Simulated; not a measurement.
# CuI: stress in a strained cell

Aim: deform CuI (equal xy, yz and zx engineering shear strains of +3 %) and compute stress, forces and field gradients with LAPW, PAW and all-electron datasets made for the crystal.

Program: an electronic-structure code. Level of theory: DFT LDA, scalar-relativistic. These are calculated values, not measurements.

## (1) The starting structure

Symmetry: Cmcm, No. 63, orthorhombic system. The conventional cell has a = 7.466 Å, b = 7.422 Å, c = 4.307 Å, α = 90.00°, β = 90.00°, γ = 90.00°. Around Cu (site symmetry m2m) lie 2 Cu at 2.46 Å and 3 I at 2.58 to 2.59 Å. I (site symmetry m2m) is surrounded by 3 Cu at 2.58 to 2.59 Å.

Structure file:

```
Cu I
1.0
     3.73317   -3.71109    0.00000
     3.73317    3.71109    0.00000
     0.00000    0.00000    4.30700
Cu I
2 2
Direct
  0.42044 0.57956 0.75000
  0.57956 0.42044 0.25000
  0.77004 0.22996 0.75000
  0.22996 0.77004 0.25000
```

Atoms are numbered in the order of the input: Cu1, Cu2, I3, I4.

## (2) After the deformation

Space group Cmcm before, P-1 after.

## (3) LAPW, all electrons

File input.yaml:

```yaml
crystal:
  lattice:
    - [3.6775012944, -3.6550888562, 0.0003312183]
    - [3.7888338856, 3.7670838838, 0.1116638094]
    - [0.064604965, 0.064604965, 4.30699767]
  atoms:
    - { symbol: Cu, position: [0.42043883, 0.57956117, 0.75] }
    - { symbol: Cu, position: [0.57956117, 0.42043883, 0.25] }
    - { symbol: I, position: [0.77004268, 0.22995732, 0.75] }
    - { symbol: I, position: [0.22995732, 0.77004268, 0.25] }
kpoints:
  mp_grid: { grid: [5, 5, 6] }
  band_path:
    path:
      - [0.0, 0.0, 0.0]
      - [0.5, 0.0, 0.0]
      - [0.0, 0.0, 0.5]
      - [0.0, 0.0, 0.0]
      - [0.0, -0.5, 0.0]
      - [-0.5, -0.5, -0.5]
      - [0.0, 0.0, 0.0]
      - [0.0, -0.5, -0.5]
      - [-0.5, -0.5, 0.0]
    npoints: 5
scf:
  occupations: { method: fermi_dirac, width: 0.02 }
hamiltonian:
  xc: lda
  pseudopotentials: { kind: all_electron, lapw: { basis_error: 0.0005 } }
output:
  forces: true
  stress: true
  eigenvalues: true
```

Launch:

```
> dft run input.yaml --threads 1 --pin off --max-ram 6144MiB --backend cpu --events-out ev --progress --plain --runs-dir out
```

Standard output, cut to the lines that bear on the results:

```text
LAPW: plane waves up to 9.700 Å⁻¹, error target 5.0e-4 eV per atom; small_component_spin mean_spin; Cu in spheres of 1.213 Å, 19 of its electrons in bands, Dirac shells []; I in spheres of 1.246 Å, 25 of its electrons in bands, Dirac shells []
[...]
Pseudopotentials: kind: all_electron
Pseudopotential: Cu, LAPW, valence charge 19, Koelling and Harmon's equation, gaussian nucleus
Pseudopotential: I, LAPW, valence charge 25, Koelling and Harmon's equation, gaussian nucleus
Functional definition: SPW92
[...]
Crystal: 4 atoms, lattice volume = 119.259 Å³
Basis set: ecut = 358.50946052361985 eV, 1855 PW (Γ), exchange–correlation at level 2
Bands: 53, of which v1, the nominal top of the filled ones, is band 44 counted from 1 (43 counted from 0)
Symmetry: 2 space group operations
Space group: P-1 (ITA 2), of the structure as read, at distance tolerance 4.9e-5 Å
k-points: 76 of 150
[...]
SCF iter   1: F=—  HF=-476900.633604 eV  |F-HF|=—  |Δ(HF+E_count)|=         —  Δρ=2.10e-2  dr2=5.85e-1  ethr=6.62e-4  ⟨swp⟩=2.1  Hψ=26942  notcnv=0
[...]
the basis was enlarged: its passes take 492.7 KiB over the memory plan, 1 of 1 planned eigensolver slots
[...]
SCF iter  10: F=-476899.834611 eV  HF=-476899.834611 eV  |F-HF|=6.26e-8  |Δ(HF+E_count)|=   2.17e-7  Δρ=2.62e-6  dr2=1.27e-8  ethr=6.83e-10  ⟨swp⟩=2.5  Hψ=11163  notcnv=0
[...]
NSCF: frozen V_eff on 41 k-points
SCF converged after 10 iterations
Free energy (F): -476899.834611 eV
[...]
E sigma→0 (E₀):  -476899.834611 eV
Fermi energy:    8.451517 eV
[...]
--- Forces (eV/Å), atoms counted from 1 ---
  atom   1  Cu    -0.01816398    -0.05330847     0.05659517
  atom   2  Cu     0.01816398     0.05330847    -0.05659517
  atom   3  I      0.01435844     0.38439063     0.15021942
  atom   4  I     -0.01435844    -0.38439063    -0.15021942
[...]
--- Stress (GPa, compression-positive) ---
       -1.155964      -0.017175      -0.226209
       -0.017175      -3.562115      -0.880212
       -0.226209      -0.880212      -4.211892
  P = ⅓ Tr σ = -2.9767 GPa (-29.767 kbar)
--- Band table (eV; the first three rows and the last of 76) ---
[...]
```

It took 3.1 min on 1 thread of Arm Neoverse V2, shared host; peak memory 1.2 GiB.

In short: pressure -2.98 GPa; gap 0.86 eV, direct at Γ; largest force 0.413 eV/Å.

## (4) PAW with frozen cores

File input.yaml:

```yaml
crystal:
  lattice:
    - [3.6775012944, -3.6550888562, 0.0003312183]
    - [3.7888338856, 3.7670838838, 0.1116638094]
    - [0.064604965, 0.064604965, 4.30699767]
  atoms:
    - { symbol: Cu, position: [0.42043883, 0.57956117, 0.75] }
    - { symbol: Cu, position: [0.57956117, 0.42043883, 0.25] }
    - { symbol: I, position: [0.77004268, 0.22995732, 0.75] }
    - { symbol: I, position: [0.22995732, 0.77004268, 0.25] }
kpoints:
  mp_grid: { grid: [5, 5, 6] }
scf:
  occupations: { method: fermi_dirac, width: 0.02 }
hamiltonian:
  xc: lda
  pseudopotentials: { kind: paw }
output:
  forces: true
  stress: true
  eigenvalues: true
  efg: { contact_densities: true }
```

Launch:

```
> dft run input.yaml --threads 1 --pin off --max-ram 6144MiB --backend cpu --events-out ev --progress --plain --runs-dir out
```

Standard output, cut to the lines that bear on the results:

```text
I: output.efg is read without spin–orbit coupling, which moves field gradients at and beside such atoms by some per cent and up to a factor of two; PAW files take it under magnetization.noncollinear and magnetization.spin_orbit
[...]
Pseudopotentials: kind: paw
Pseudopotential: Cu, paw, valence charge 19, recommended cutoff 420 eV (normal)
Pseudopotential: I, paw, valence charge 17, recommended cutoff 420 eV (normal)
[... 1 set-up line as earlier in the session ...]
[...]
Crystal: 4 atoms, lattice volume = 119.259 Å³
Basis set: ecut = 420 eV, 2337 PW (Γ)
Bands: 44, of which v1, the nominal top of the filled ones, is band 36 counted from 1 (35 counted from 0)
[... 2 set-up lines as earlier in the session ...]
k-points: 76 of 150
[...]
--- Stress (GPa, compression-positive) ---
       -1.156594      -0.017285      -0.226346
       -0.017285      -3.568092      -0.879871
       -0.226346      -0.879871      -4.213850
  P = ⅓ Tr σ = -2.9795 GPa (-29.795 kbar)
--- PAW observables at the nuclei: V_zz in 10²¹ V/m², potentials from the cell's mean, atoms counted from 1 ---
  atom   1  Cu V_zz =    +4.212143   η = 0.5800   by run symmetry: allowed
            electrostatic potential = -3753.547531 V   contact ρ = 146767.667124 e/Å³
  atom   2  Cu V_zz =    +4.212143   η = 0.5800   by run symmetry: allowed
            electrostatic potential = -3753.547531 V   contact ρ = 146767.667124 e/Å³
  atom   3  I  V_zz =   -42.440491   η = 0.4910   by run symmetry: allowed
            electrostatic potential = -8886.758585 V   contact ρ = 1597656.956768 e/Å³
  atom   4  I  V_zz =   -42.440491   η = 0.4910   by run symmetry: allowed
            electrostatic potential = -8886.758585 V   contact ρ = 1597656.956768 e/Å³
--- Band table (eV; the first three rows and the last of 76) ---
[...]
```

Run time: 22 s. Hardware: 1 thread of Arm Neoverse V2, shared host; peak memory 0.58 GiB.

This run gives: pressure -2.98 GPa; gap on the k mesh 0.86 eV; largest force 0.414 eV/Å; Vzz Cu1 4.21 (η = 0.58), I3 -42.4 (η = 0.49) (10²¹ V/m²).

## (5) All-electron PAW on datasets made for the crystal

Changes to input.yaml since step 4:

```diff
@@ -16,3 +16,3 @@
   xc: lda
-  pseudopotentials: { kind: paw }
+  pseudopotentials: { kind: all_electron, datasets: crystal }
 output:
```

Launch:

```
> dft run input.yaml --threads 1 --pin off --max-ram 6144MiB --backend cpu --events-out ev --progress --plain --runs-dir out
```

Standard output:

```text
hamiltonian.pseudopotentials.datasets: crystal makes datasets for this crystal and solves the spheres of its atoms anew in each pass: cutoff 300.0 eV, the density's 1200.0 eV; for an error of 0.50 meV an atom under PBE, 2.0 meV for the cell; an energy difference from a run of another recipe may be off by several times the error for the cell, under r2SCAN by more, where some 0.1 meV an atom stays at smaller errors; Cu in spheres of 1.212 Å, 11 of its electrons in bands, 8 on its site; I in spheres of 1.323 Å, 7 of its electrons in bands, 10 on its site; only band paths and densities of states list, in semicore columns, the levels of the semicore shells that are solved separately: 3s of Cu, 3p of Cu, 4d of I
I: output.efg is read without spin–orbit coupling, which moves field gradients at and beside such atoms by some per cent and up to a factor of two; PAW files take it under magnetization.noncollinear and magnetization.spin_orbit
Engine: dft
[... 1 set-up line as earlier in the session ...]
Pseudopotential: Cu, paw, valence charge 19, recommended cutoff 300 eV (normal), Koelling and Harmon's equation, gaussian nucleus
Pseudopotential: I, paw, valence charge 17, recommended cutoff 300 eV (normal), Koelling and Harmon's equation, gaussian nucleus
[... 1 set-up line as earlier in the session ...]
  exchange = slater_x
  correlation = pw_c
Crystal: 4 atoms, lattice volume = 119.259 Å³
Basis set: ecut = 300 eV, 1413 PW (Γ)
Bands: 22, of which v1, the nominal top of the filled ones, is band 18 counted from 1 (17 counted from 0)
[... 2 set-up lines as earlier in the session ...]
k-points: 76 of 150
Non-local potential: Cu, projectors of the file, l = 0: 1, l = 1: 1, l = 2: 2
Non-local potential: I, projectors of the file, l = 0: 1, l = 1: 1
PAW form: soft (Blöchl's): semilocal exchange-correlation on the pseudo side does not see the compensation charge
PAW one-centre angular grid: Cu, 590 points (default); XC on its mesh's 1883 points in the sphere
PAW one-centre angular grid: I, 110 points (default); XC on its mesh's 1845 points in the sphere
Initial density: superposition of atomic densities (neutral atoms: chi_scale 0, normalization atom)
Initial wavefunctions: pseudopotential atomic-orbital guess
Functional: x = slater, c = lda
iter 1 solved again at ethr=1.31e-2 eV; its pass at ethr=1.00e-1 eV (dr2=4.71e0 eV) is discarded
SCF iter   1: F=—  HF=-476900.754798 eV  |F-HF|=—  |Δ(HF+E_count)|=         —  Δρ=6.14e-2  dr2=3.88e0  ethr=1.31e-2  ⟨swp⟩=3.3  Hψ=9005  notcnv=0
preconditioner: auto → Resta (q_TF=auto, 2.235 Å⁻¹)  ε∞=10.0  [insulator: Δε(μ)=0.141 eV  Ē_g=6.795 eV  σ=0.020 eV  W_gap=0.94  n_scr=22 (ndim 8)  ℏωp=20.4 eV  f_vac=0.015  D(μ)=0.04/eV (n_scr^D=0)  ε∞_Penn≈10.0]
SCF iter   2: F=—  HF=-476900.651584 eV  |F-HF|=—  |Δ(HF+E_count)|=   1.03e-1  Δρ=3.01e-2  dr2=1.03e0  ethr=1.08e-2  ⟨swp⟩=3.5  Hψ=4887  notcnv=0  defer=4
SCF iter   3: F=—  HF=-476899.898058 eV  |F-HF|=—  |Δ(HF+E_count)|=   7.54e-1  Δρ=1.30e-2  dr2=1.85e-1  ethr=2.85e-3  ⟨swp⟩=3.3  Hψ=4702  notcnv=0  defer=2
iter 4 solved again at ethr=3.11e-5 eV; its pass at ethr=5.14e-4 eV (dr2=1.12e-2 eV) is discarded
SCF iter   4: F=—  HF=-476899.835151 eV  |F-HF|=—  |Δ(HF+E_count)|=   6.29e-2  Δρ=2.43e-3  dr2=1.05e-2  ethr=3.11e-5  ⟨swp⟩=3.5  Hψ=7998  notcnv=0  defer=22
SCF iter   5: F=—  HF=-476899.835127 eV  |F-HF|=—  |Δ(HF+E_count)|=   2.40e-5  Δρ=1.93e-3  dr2=5.12e-3  ethr=2.91e-5  ⟨swp⟩=2.7  Hψ=3373  notcnv=0  defer=15
SCF iter   6: F=—  HF=-476899.835296 eV  |F-HF|=—  |Δ(HF+E_count)|=   1.70e-4  Δρ=4.28e-4  dr2=4.18e-4  ethr=1.42e-5  ⟨swp⟩=3.1  Hψ=3701  notcnv=0  defer=9
SCF iter   7: F=—  HF=-476899.835226 eV  |F-HF|=—  |Δ(HF+E_count)|=   7.07e-5  Δρ=1.43e-4  dr2=5.74e-5  ethr=1.16e-6  ⟨swp⟩=2.9  Hψ=3693  notcnv=0  defer=5
SCF iter   8: F=—  HF=-476899.835231 eV  |F-HF|=—  |Δ(HF+E_count)|=   5.00e-6  Δρ=1.05e-4  dr2=1.55e-5  ethr=1.60e-7  ⟨swp⟩=3.1  Hψ=3448  notcnv=0  defer=4
SCF iter   9: F=—  HF=-476899.835235 eV  |F-HF|=—  |Δ(HF+E_count)|=   4.39e-6  Δρ=6.48e-5  dr2=4.60e-6  ethr=4.31e-8  ⟨swp⟩=3.0  Hψ=3331  notcnv=0  defer=1
SCF iter  10: F=—  HF=-476899.835234 eV  |F-HF|=—  |Δ(HF+E_count)|=   1.06e-6  Δρ=8.67e-6  dr2=1.08e-7  ethr=1.28e-8  ⟨swp⟩=3.0  Hψ=4064  notcnv=0  defer=1
SCF iter  11: F=-476899.835234 eV  HF=-476899.835234 eV  |F-HF|=1.31e-7  |Δ(HF+E_count)|=   1.34e-9  Δρ=9.70e-6  dr2=9.31e-8  ethr=2.99e-10  ⟨swp⟩=3.8  Hψ=4415  notcnv=0
SCF 1 converged in 11 iterations: F = -476899.835237 eV  dr2 = 9.31e-8
  Residual-converged pass: ⟨swp⟩=4.0  Hψ=4314  notcnv=0  max |occ|·‖R‖ = 6.6e-6 eV (tolerance 6.7e-6 eV)  dr2=9.44e-8  dr2_onsite=9.97e-8  max |Δocc| = 4.9e-15
SCF converged after 11 iterations
Free energy (F): -476899.835237 eV
Harris-Foulkes:  -476899.835237 eV  (|F-HF|=1.31e-7)
Internal energy: -476899.835237 eV  (E = F + TS)
E sigma→0 (E₀):  -476899.835237 eV
Past the cutoff: the bands carry plane waves up to 1.75 times it, of which those up to 1.5 times it add -0.000311 eV an atom, each by itself; the spheres take 0.000513 eV an atom off the energy for waves past 1.75 times it
By the cutoff:   a pressure is off by up to 0.008 GPa (1.2 times the spheres' own share and the shells' term, over an atom's volume, and 0.004 GPa: a bound that held against runs at twice the plane waves)
Past the cutoffs: a stress includes 0.0024 GPa for waves and charges beyond them, in addition to the slope of what the spheres take
In the spheres:  the bands' charges fall short by 1.9e-6 e at most (sound up to 1e-3), those of shells solved beside the bands by 2.4e-7 e (sound up to 5e-4)
Fermi energy:    8.451400 eV
--- Per-component energies (eV) ---
  The terms above E_closure are by the made datasets' own strengths, without shells solved beside the bands.
--- Forces (eV/Å), atoms counted from 1 ---
  atom   1  Cu    -0.01817296    -0.05320725     0.05661175
  atom   2  Cu     0.01817296     0.05320725    -0.05661175
  atom   3  I      0.01435481     0.38400362     0.15028771
  atom   4  I     -0.01435481    -0.38400362    -0.15028771
  max |Σ_I F_I| component: 0.00e0 eV/Å
--- Stress (GPa, compression-positive) ---
       -1.157502      -0.017164      -0.226163
       -0.017164      -3.562494      -0.880548
       -0.226163      -0.880548      -4.212068
  P = ⅓ Tr σ = -2.9774 GPa (-29.774 kbar)
  It holds what live shells' own plane waves past their cutoff add
--- PAW observables at the nuclei: V_zz in 10²¹ V/m², potentials from the cell's mean, atoms counted from 1 ---
  atom   1  Cu V_zz =    +4.131598   η = 0.5923   by run symmetry: allowed
            electrostatic potential = -3750.507890 V   contact ρ = 146836.897930 e/Å³
  atom   2  Cu V_zz =    +4.131598   η = 0.5923   by run symmetry: allowed
            electrostatic potential = -3750.507890 V   contact ρ = 146836.897930 e/Å³
  atom   3  I  V_zz =   -42.773005   η = 0.4939   by run symmetry: allowed
            electrostatic potential = -8882.455671 V   contact ρ = 1597427.251613 e/Å³
  atom   4  I  V_zz =   -42.773005   η = 0.4939   by run symmetry: allowed
            electrostatic potential = -8882.455671 V   contact ρ = 1597427.251613 e/Å³
--- Band table (eV; the first three rows and the last of 76) ---
  k-point 0: bands = ["-5.8699", "-5.1292", "2.4493", "3.7856", "4.0137", "4.1049", "4.1825", "5.2970", "5.4265", "5.6489", "5.7307", "5.8202", "6.1234", "6.1851", "6.1988", "6.5285", "7.0968", "8.0197", "8.8821", "9.6725"]
  k-point 1: bands = ["-5.7779", "-5.1258", "2.5604", "3.7374", "3.8146", "3.9205", "4.1745", "5.1151", "5.4146", "5.4450", "5.7528", "5.7737", "5.9792", "6.1472", "6.4919", "6.5515", "6.9651", "7.3279", "9.6118", "9.8943"]
  k-point 2: bands = ["-5.5477", "-5.1578", "2.6501", "3.0685", "3.6233", "3.9590", "4.3550", "5.0217", "5.1515", "5.4942", "5.7335", "5.8734", "6.0327", "6.0813", "6.4213", "6.4413", "6.5890", "6.6254", "10.5872", "10.6616"]
  k-point 75: bands = ["-5.4920", "-5.3792", "2.5183", "3.1923", "3.9433", "4.0672", "4.3138", "5.0303", "5.1381", "5.5336", "5.6911", "5.7469", "5.8074", "6.1171", "6.3042", "6.5466", "6.7933", "7.2014", "10.6382", "11.4213"]
```

Run time: 28 s. Hardware: 1 thread of Arm Neoverse V2, shared host; peak memory 0.89 GiB.

In short: pressure -2.98 GPa; gap on the k mesh 0.86 eV; largest force 0.413 eV/Å; Vzz Cu1 4.13 (η = 0.59), I3 -42.8 (η = 0.49) (10²¹ V/m²).

## (6) Stress and forces compared

Stress (GPa, compression positive):

| method | xx | yy | zz | yz | xz | xy |
| --- | --- | --- | --- | --- | --- | --- |
| LAPW | -1.16 | -3.56 | -4.21 | -0.88 | -0.23 | -0.02 |
| PAW | -1.16 | -3.57 | -4.21 | -0.88 | -0.23 | -0.02 |
| crystal datasets | -1.16 | -3.56 | -4.21 | -0.88 | -0.23 | -0.02 |

Forces (eV/Å):

| atom | LAPW x | LAPW y | LAPW z | PAW x | PAW y | PAW z | crystal datasets x | crystal datasets y | crystal datasets z |
| --- | --- | --- | --- | --- | --- | --- | --- | --- | --- |
| Cu1 | -0.018 | -0.053 | 0.057 | -0.018 | -0.052 | 0.057 | -0.018 | -0.053 | 0.057 |
| Cu2 | 0.018 | 0.053 | -0.057 | 0.018 | 0.052 | -0.057 | 0.018 | 0.053 | -0.057 |
| I3 | 0.014 | 0.384 | 0.150 | 0.014 | 0.385 | 0.150 | 0.014 | 0.384 | 0.150 |
| I4 | -0.014 | -0.384 | -0.150 | -0.014 | -0.385 | -0.150 | -0.014 | -0.384 | -0.150 |

| method | pressure (GPa) | gap on the k mesh (eV) | largest force (eV/Å) | Vzz Cu1 (10²¹ V/m²) | Vzz I3 (10²¹ V/m²) | SCF cycles, all passes |
| --- | --- | --- | --- | --- | --- | --- |
| LAPW | -2.98 | 0.86 | 0.413 | – | – | 10 |
| PAW | -2.98 | 0.86 | 0.414 | 4.21 | -42.44 | 9 |
| crystal datasets | -2.98 | 0.86 | 0.413 | 4.13 | -42.77 | 11 |

## (7) Outcome

| quantity | value |
| --- | --- |
| pressure | LAPW -2.98, PAW -2.98, crystal datasets -2.98 GPa |
| largest shear or deviatoric stress (LAPW) | 1.82 GPa |

What this shows: The largest part of the stress beyond the pressure is 1.82 GPa in size, in the xx component; the atoms are carried along and not relaxed. No run of the undeformed cell stands beside it, so the pressure holds what the given cell had before the change. PAW: stress within 0.01 GPa of LAPW, forces within 1 meV/Å. Crystal datasets: stress within 0.01 GPa of LAPW, forces within 1 meV/Å. Spin-orbit coupling is left out, though the cell holds I; in elements this heavy it can shift bands and gaps by tenths of an eV.

These are semilocal Kohn-Sham gaps, which aren't the measured quantity. Such gaps usually fall short of the measured ones; spin-orbit coupling, left out here, narrows gaps with I, so the two errors partly cancel.
